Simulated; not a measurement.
Molecular dynamics of NaMo2P4O14

input.yaml

```yaml
accuracy: low
crystal:
  lattice:
    - [5.076344, 0.0, 0.0]
    - [-2.089841, 6.976985, 0.0]
    - [-0.372913, -0.362332, 8.594614]
  atoms:
    - { symbol: Na, position: [0.37325173, 1.006229, 0.0438179] }
    - { symbol: Mo, position: [0.50174543, 0.00472802, 0.50384719] }
    - { symbol: Mo, position: [0.03144891, 0.49774159, 1.00610728] }
    - { symbol: P, position: [0.50231138, 0.35677162, 0.23153109] }
    - { symbol: P, position: [0.53217906, 0.63020486, 0.76732679] }
    - { symbol: P, position: [0.87320452, 0.76636193, 0.26874027] }
    - { symbol: P, position: [0.12804611, 0.24030181, 0.71324388] }
    - { symbol: O, position: [0.70777125, 0.90707222, 0.29573738] }
    - { symbol: O, position: [0.29009766, 0.09621068, 0.6822886] }
    - { symbol: O, position: [0.86914074, 0.18686041, 0.60647996] }
    - { symbol: O, position: [0.12888724, 0.83007063, 0.39413611] }
    - { symbol: O, position: [0.24491256, 0.42994237, 0.17706346] }
    - { symbol: O, position: [0.75660267, 0.54002208, 0.82996399] }
    - { symbol: O, position: [0.08404075, 0.25234784, 0.89166756] }
    - { symbol: O, position: [0.96702737, 0.75352907, 0.10224203] }
    - { symbol: O, position: [0.28722852, 0.45494085, 0.68099067] }
    - { symbol: O, position: [0.71734237, 0.55274375, 0.31823815] }
    - { symbol: O, position: [0.61935714, 0.29682309, 0.0790366] }
    - { symbol: O, position: [0.34381982, 0.67672889, 0.88723529] }
    - { symbol: O, position: [0.62787151, 0.79724194, 0.66318927] }
    - { symbol: O, position: [0.40604898, 0.20468749, 0.34774074] }
basis:
  ecutwfc: 200.0
kpoints:
  mp_grid: { grid: [2, 2, 1] }
hamiltonian:
  xc: pbe
scf:
  occupations: { method: fermi_dirac, width: 0.05 }
  lower_state_search: "off"
  max_iter: 64
md:
  timestep: 1.5
  n_steps: 200
  ensemble: nve
  temperature: 650.0
  initial_velocities: maxwell_boltzmann
  seed: 959620
```

Launched with:

```bash
$ dft run input.yaml --threads 1 --pin off --max-ram 3072MiB --backend cpu --events-out ev --progress --plain --runs-dir out
```

It goes on from the last frame of an earlier run, with new velocities.

Output, in part (step lines):

```
md step     0: t =     0.00 fs  T =   650.0 K  F+E_penalty+E_count = -22263.93066396 eV  E_kin = 1.680380 eV  conserved = -22262.25028397 eV  (20 SCF iters)
md step     1: t =     1.50 fs  T =   634.5 K  F+E_penalty+E_count = -22263.89066757 eV  E_kin = 1.640289 eV  conserved = -22262.25037841 eV  (17 SCF iters)
md step     2: t =     3.00 fs  T =   617.5 K  F+E_penalty+E_count = -22263.84622590 eV  E_kin = 1.596262 eV  conserved = -22262.24996362 eV  (17 SCF iters)
md step     3: t =     4.50 fs  T =   601.6 K  F+E_penalty+E_count = -22263.80453914 eV  E_kin = 1.555385 eV  conserved = -22262.24915429 eV  (18 SCF iters)
md step     4: t =     6.00 fs  T =   591.7 K  F+E_penalty+E_count = -22263.77812688 eV  E_kin = 1.529719 eV  conserved = -22262.24840743 eV  (18 SCF iters)
md step     5: t =     7.50 fs  T =   591.8 K  F+E_penalty+E_count = -22263.77804606 eV  E_kin = 1.529814 eV  conserved = -22262.24823207 eV  (11 SCF iters)
md step     6: t =     9.00 fs  T =   602.6 K  F+E_penalty+E_count = -22263.80653753 eV  E_kin = 1.557774 eV  conserved = -22262.24876391 eV  (8 SCF iters)
md step     7: t =    10.50 fs  T =   621.0 K  F+E_penalty+E_count = -22263.85507232 eV  E_kin = 1.605420 eV  conserved = -22262.24965263 eV  (8 SCF iters)
[... lines left out ...]
md step   200: t =   300.00 fs  T =   870.6 K  F+E_penalty+E_count = -22264.50001452 eV  E_kin = 2.250725 eV  conserved = -22262.24929001 eV  (14 SCF iters)
```

The steps, from the saved trajectory:

```
time (fs)  T (K)  potential energy less start (eV)  conserved less start (meV/atom)
      0.0    650                             0.000                             0.00
      9.0    603                             0.124                             0.07
     18.0    685                            -0.090                             0.01
     27.0    675                            -0.063                             0.03
     36.0    749                            -0.256                             0.03
     45.0    866                            -0.559                             0.00
     54.0    832                            -0.469                             0.04
     63.0    784                            -0.346                            -0.04
     72.0    818                            -0.438                            -0.12
     81.0    709                            -0.150                             0.07
     90.0    665                            -0.037                             0.07
     99.0    804                            -0.397                             0.01
    108.0    866                            -0.558                            -0.03
    117.0    773                            -0.316                             0.07
    126.0    748                            -0.253                             0.01
    135.0    693                            -0.110                             0.08
    144.0    749                            -0.254                             0.03
    153.0    924                            -0.708                             0.02
    162.0   1069                            -1.086                            -0.07
    171.0    834                            -0.474                             0.04
    180.0    650                             0.000                             0.06
    189.0    758                            -0.279                             0.00
    198.0    830                            -0.466                            -0.02
    207.0    753                            -0.266                             0.02
    216.0    853                            -0.525                             0.04
    225.0    996                            -0.898                            -0.13
    234.0    703                            -0.137                             0.05
    243.0    538                             0.291                             0.04
    252.0    491                             0.413                             0.05
    261.0    556                             0.244                             0.06
    270.0    728                            -0.204                            -0.06
    279.0    751                            -0.258                             0.10
    288.0    921                            -0.702                            -0.05
    297.0    877                            -0.586                             0.07
```

All steps were run. The conserved energy stayed within 0.21 meV per atom of its start (net change 0.047 meV per atom), so the integration is sound. A run of 0.3 ps of so small a system gives no equilibrium averages. The plane-wave cutoff is below what these datasets need, so energies and pressures aren't converged. Limits of this set-up: coarse k mesh, odd electron count without spin, low accuracy level.

Mean squared displacements from the first frame to the last, about the centre of mass: Na 0.88 Å², Mo 0.01 Å², P 0.17 Å², O 0.21 Å².

Last frame:

```xyz
21
Lattice="5.0763 0.0000 0.0000 -2.0898 6.9770 0.0000 -0.3729 -0.3623 8.5946" Properties=species:S:1:pos:R:3
Na -0.525 7.419 -0.408
Mo 2.436 -0.162 4.284
Mo -1.346 3.123 8.662
P 1.708 2.297 2.014
P 1.004 4.297 6.721
P 2.860 5.016 2.893
P -0.203 1.544 5.731
O 1.600 5.826 2.963
O 0.998 0.635 5.593
O 3.798 1.326 4.647
O -0.953 5.138 3.891
O 0.448 2.790 1.377
O 2.601 3.618 7.090
O -0.489 1.569 7.299
O 3.390 4.833 1.393
O 0.246 3.257 5.726
O 2.097 3.472 3.173
O 2.645 2.133 0.830
O -0.048 4.501 7.935
O 1.269 5.566 5.768
O 1.575 0.970 2.771
```

Time of the run: 2.3 min on 1 thread of AMD EPYC 9B45 (Zen 5), with other jobs on the host, peak memory 0.48 GiB.
